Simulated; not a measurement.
# GaN: field gradients as cell or settings change, part 2 of 2

Aim: how the field gradients at the nuclei of GaN answer to changes of the structure. The cell is a structure deposited in the COD.

DFT, PBE, plane-wave PAW, default files, scalar-relativistic. The steps go on from the part before.

**6. Volume scaled by 1.02, ions relaxed**

input.yaml

```yaml
crystal:
  lattice:
    - [0.0, 2.0056957488, 2.0056957488]
    - [2.0056957488, 0.0, 2.0056957488]
    - [2.0056957488, 2.0056957488, 0.0]
  atoms:
    - { symbol: Ga, position: [0.5, 0.5, 0.5] }
    - { symbol: "N", position: [0.0, 0.0, 0.0] }
kpoints:
  mp_grid: { grid: [13, 13, 13] }
scf:
  occupations: { method: fermi_dirac, width: 0.02 }
hamiltonian:
  xc: pbe
  pseudopotentials: { kind: paw }
output:
  forces: true
  stress: true
  populations: true
  efg:
    quadrupole_moments_barn: { Ga: 0.107, "N": 0.02044 }
    contact_densities: true
  write_density: true
  write_potential: true
  elf: true
  volumetric_format: npy
relax:
  f_tol: 0.02
  max_steps: 60
```

Launch:

```console
dft run input.yaml --threads 1 --pin off --max-ram 3072MiB --backend cpu --events-out ev --progress --plain --runs-dir out
```

Output (excerpt; [...] marks lines left out):

```text
Warning: output.stress: scf.convergence.dr2_threshold = 1e-7 eV (the SCF's general default) is looser than the 2e-10 eV advised for a printed stress (1e-10 eV for each atom of the cell: 2). What an SCF threshold leaves in a stress goes as its square root, and in the free energy as the [...]
Warning: RAYON_NUM_THREADS=1 ignored (pool sized by the plan → 1); use --threads N
[...]
Pseudopotentials: kind: paw
Pseudopotential: Ga, paw, valence charge 13, recommended cutoff 420 eV (normal), Ga.paw
Pseudopotential: N, paw, valence charge 5, recommended cutoff 420 eV (normal), N.paw
Functional definition: PBE
[...]
Crystal: 2 atoms, lattice volume = 16.137 Å³
Basis set: ecut = 420 eV, 331 PW (Γ), exchange–correlation on 40×40×40 points (8 copies of the dense FFT grid, shifted against one another)
Bands: 13, of which v1, the nominal top of the filled ones, is band 9 counted from 1 (8 counted from 0)
Symmetry: 48 space group operations
Space group: Fm-3m (ITA 225), of the structure as read, at distance tolerance 2.5e-5 Å
k-points: 84 of 2197
[...]
       -0.000000      59.751689      -0.000000
       -0.000000      -0.000000      59.751689
  P = ⅓ Tr σ = 59.7517 GPa (597.517 kbar)
--- PAW observables at the nuclei: V_zz in 10²¹ V/m², potentials from the cell's mean, atoms counted from 1 ---
  atom   1  Ga V_zz =    +0.000000   η = 0.0000   by run symmetry: forbidden   C_q = +0.0000 MHz
            electrostatic potential = -4141.320332 V   contact ρ = 187389.172002 e/Å³
  atom   2  N  V_zz =    +0.000000   η = 0.0000   by run symmetry: forbidden   C_q = +0.0000 MHz
            electrostatic potential = -525.574779 V   contact ρ = 1413.943713 e/Å³
--- Band table (eV; the first three rows and the last of 84) ---
  k-point 0: bands = ["-2.8153", "2.0951", "2.0951", "2.0951", "2.2366", "2.2366", "15.4608", "15.4608", "15.4608", "20.3519", "31.7126", "31.7126", "31.7126"]
[...]
--- Relaxed structure (1 steps of the walk, 1 accepted, 0 SCFs on fresh bases) ---
  F+E_penalty+E_count = -4166.44451221 eV   max|allowed force component| = 1.440e-29 eV/Å
  atoms:
    - { symbol: Ga, position: [0.5, 0.5, 0.5] }
    - { symbol: N, position: [0.0, 0.0, 0.0] }
--- Löwdin populations: 2 sites ---
  site symbol       q [e]
     0     Ga     12.1358
     1      N      5.8154
  spilling = 0.002709 (of n_electrons = 18.000000)
```

It took 2.6 s on 1 thread of Intel Xeon 6975P-C (Granite Rapids), shared host; peak memory 0.38 GiB.

No atom moved: the forces were under the tolerance from the start.

At the end: gap on the mesh 1.78 eV, largest force 0.000 eV/Å, pressure 59.8 GPa.

Beside the values of step 2 (V_zz in 10²¹ V/m²):

```
site  atoms  V_zz, PBE  V_zz, V × 1.02  η, PBE  η, V × 1.02
  Ga      1       0.00            0.00       –            –
   N      2       0.00            0.00       –            –
```

**7. Volume scaled by 1.04, ions relaxed**

Changes to input.yaml since step 6:

```diff
@@ -2,5 +2,5 @@
   lattice:
-    - [0.0, 2.0056957488, 2.0056957488]
-    - [2.0056957488, 0.0, 2.0056957488]
-    - [2.0056957488, 2.0056957488, 0.0]
+    - [0.0, 2.0187201121, 2.0187201121]
+    - [2.0187201121, 0.0, 2.0187201121]
+    - [2.0187201121, 2.0187201121, 0.0]
   atoms:
```

Launch:

```console
dft run input.yaml --threads 1 --pin off --max-ram 3072MiB --backend cpu --events-out ev --progress --plain --runs-dir out
```

Output (excerpt; [...] marks lines left out):

```text
Warning: output.stress: scf.convergence.dr2_threshold = 1e-7 eV (the SCF's general default) is looser than the 2e-10 eV advised for a printed stress (1e-10 eV for each atom of the cell: 2). What an SCF threshold leaves in a stress goes as its square root, and in the free energy as the [...]
Warning: RAYON_NUM_THREADS=1 ignored (pool sized by the plan → 1); use --threads N
[...]
[... 4 set-up lines as earlier in the session ...]
[...]
Crystal: 2 atoms, lattice volume = 16.454 Å³
Basis set: ecut = 420 eV, 331 PW (Γ), exchange–correlation on 40×40×40 points (8 copies of the dense FFT grid, shifted against one another)
Bands: 13, of which v1, the nominal top of the filled ones, is band 9 counted from 1 (8 counted from 0)
[... 2 set-up lines as earlier in the session ...]
k-points: 84 of 2197
[...]
        0.000000      51.225686      -0.000000
       -0.000000       0.000000      51.225686
  P = ⅓ Tr σ = 51.2257 GPa (512.257 kbar)
--- PAW observables at the nuclei: V_zz in 10²¹ V/m², potentials from the cell's mean, atoms counted from 1 ---
  atom   1  Ga V_zz =    -0.000000   η = 0.0000   by run symmetry: forbidden   C_q = -0.0000 MHz
            electrostatic potential = -4140.835373 V   contact ρ = 187389.228982 e/Å³
  atom   2  N  V_zz =    +0.000000   η = 0.0000   by run symmetry: forbidden   C_q = +0.0000 MHz
            electrostatic potential = -525.088376 V   contact ρ = 1414.077507 e/Å³
--- Band table (eV; the first three rows and the last of 84) ---
  k-point 0: bands = ["-2.9864", "1.7105", "1.7105", "1.7105", "1.8452", "1.8452", "15.0936", "15.0936", "15.0936", "19.6987", "31.1990", "31.1990", "31.1990"]
[...]
--- Relaxed structure (1 steps of the walk, 1 accepted, 0 SCFs on fresh bases) ---
  F+E_penalty+E_count = -4166.55404207 eV   max|allowed force component| = 9.368e-30 eV/Å
  atoms:
    - { symbol: Ga, position: [0.5, 0.5, 0.5] }
    - { symbol: N, position: [0.0, 0.0, 0.0] }
--- Löwdin populations: 2 sites ---
  site symbol       q [e]
     0     Ga     12.1428
     1      N      5.8093
  spilling = 0.002663 (of n_electrons = 18.000000)
```

It took 2.9 s on 1 thread of Intel Xeon 6975P-C (Granite Rapids), shared host; peak memory 0.38 GiB.

No atom moved: the forces were under the tolerance from the start.

At the end: gap on the mesh 1.64 eV, largest force 0.000 eV/Å, pressure 51.2 GPa.

What changed since step 2 (V_zz in 10²¹ V/m²):

```
site  atoms  V_zz, PBE  V_zz, V × 1.04  η, PBE  η, V × 1.04
  Ga      1       0.00            0.00       –            –
   N      2       0.00            0.00       –            –
```

**8. Volume scaled by 1.06, ions relaxed**

Changes to input.yaml since step 7:

```diff
@@ -2,5 +2,5 @@
   lattice:
-    - [0.0, 2.0187201121, 2.0187201121]
-    - [2.0187201121, 0.0, 2.0187201121]
-    - [2.0187201121, 2.0187201121, 0.0]
+    - [0.0, 2.0315785487, 2.0315785487]
+    - [2.0315785487, 0.0, 2.0315785487]
+    - [2.0315785487, 2.0315785487, 0.0]
   atoms:
```

Launch:

```console
dft run input.yaml --threads 1 --pin off --max-ram 3072MiB --backend cpu --events-out ev --progress --plain --runs-dir out
```

Output (excerpt; [...] marks lines left out):

```text
Warning: output.stress: scf.convergence.dr2_threshold = 1e-7 eV (the SCF's general default) is looser than the 2e-10 eV advised for a printed stress (1e-10 eV for each atom of the cell: 2). What an SCF threshold leaves in a stress goes as its square root, and in the free energy as the [...]
Warning: RAYON_NUM_THREADS=1 ignored (pool sized by the plan → 1); use --threads N
[...]
[... 4 set-up lines as earlier in the session ...]
[...]
Crystal: 2 atoms, lattice volume = 16.770 Å³
Basis set: ecut = 420 eV, 331 PW (Γ), exchange–correlation on 40×40×40 points (8 copies of the dense FFT grid, shifted against one another)
Bands: 13, of which v1, the nominal top of the filled ones, is band 9 counted from 1 (8 counted from 0)
[... 1 set-up line as earlier in the session ...]
Space group: Fm-3m (ITA 225), of the structure as read, at distance tolerance 2.6e-5 Å
k-points: 84 of 2197
[...]
        0.000000      43.458028       0.000000
       -0.000000       0.000000      43.458028
  P = ⅓ Tr σ = 43.4580 GPa (434.580 kbar)
--- PAW observables at the nuclei: V_zz in 10²¹ V/m², potentials from the cell's mean, atoms counted from 1 ---
  atom   1  Ga V_zz =    -0.000000   η = 0.0000   by run symmetry: forbidden   C_q = -0.0000 MHz
            electrostatic potential = -4140.366832 V   contact ρ = 187389.322102 e/Å³
  atom   2  N  V_zz =    +0.000000   η = 0.0000   by run symmetry: forbidden   C_q = +0.0000 MHz
            electrostatic potential = -524.618918 V   contact ρ = 1414.214969 e/Å³
--- Band table (eV; the first three rows and the last of 84) ---
  k-point 0: bands = ["-3.1514", "1.3379", "1.3379", "1.3379", "1.4662", "1.4662", "14.7393", "14.7393", "14.7393", "19.0695", "30.7035", "30.7035", "30.7035"]
[...]
--- Relaxed structure (1 steps of the walk, 1 accepted, 0 SCFs on fresh bases) ---
  F+E_penalty+E_count = -4166.64741365 eV   max|allowed force component| = 5.982e-30 eV/Å
  atoms:
    - { symbol: Ga, position: [0.5, 0.5, 0.5] }
    - { symbol: N, position: [0.0, 0.0, 0.0] }
--- Löwdin populations: 2 sites ---
  site symbol       q [e]
     0     Ga     12.1495
     1      N      5.8033
  spilling = 0.002619 (of n_electrons = 18.000000)
```

Run time: 2 s. Hardware: 1 thread of Intel Xeon 6975P-C (Granite Rapids), shared host; peak memory 0.38 GiB.

No atom moved: the forces were under the tolerance from the start.

The run ends with gap on the mesh 1.51 eV, largest force 0.000 eV/Å, pressure 43.5 GPa.

Against step 2 (V_zz in 10²¹ V/m²):

```
site  atoms  V_zz, PBE  V_zz, V × 1.06  η, PBE  η, V × 1.06
  Ga      1       0.00            0.00       –            –
   N      2       0.00            0.00       –            –
```

**9. Summary of results**

What follows sums up all 2 parts.

| quantity | value |
| --- | --- |
| state (step 2) | gap on the mesh 1.93 eV, largest force 0.000 eV/Å, pressure 69.1 GPa |
| V_zz by site, step 2 (10²¹ V/m²) | all zero by symmetry |
| contact density, step 2 (a₀⁻³) | Ga 27768.2, N 209.5 |

In words: All gradients vanish by symmetry in step 2. At this cell the PBE pressure is 69 GPa, so with PBE the cell would grow if it were relaxed. 

These are semilocal Kohn-Sham gaps, which aren't the measured quantity. Such gaps usually fall short of the measured ones.
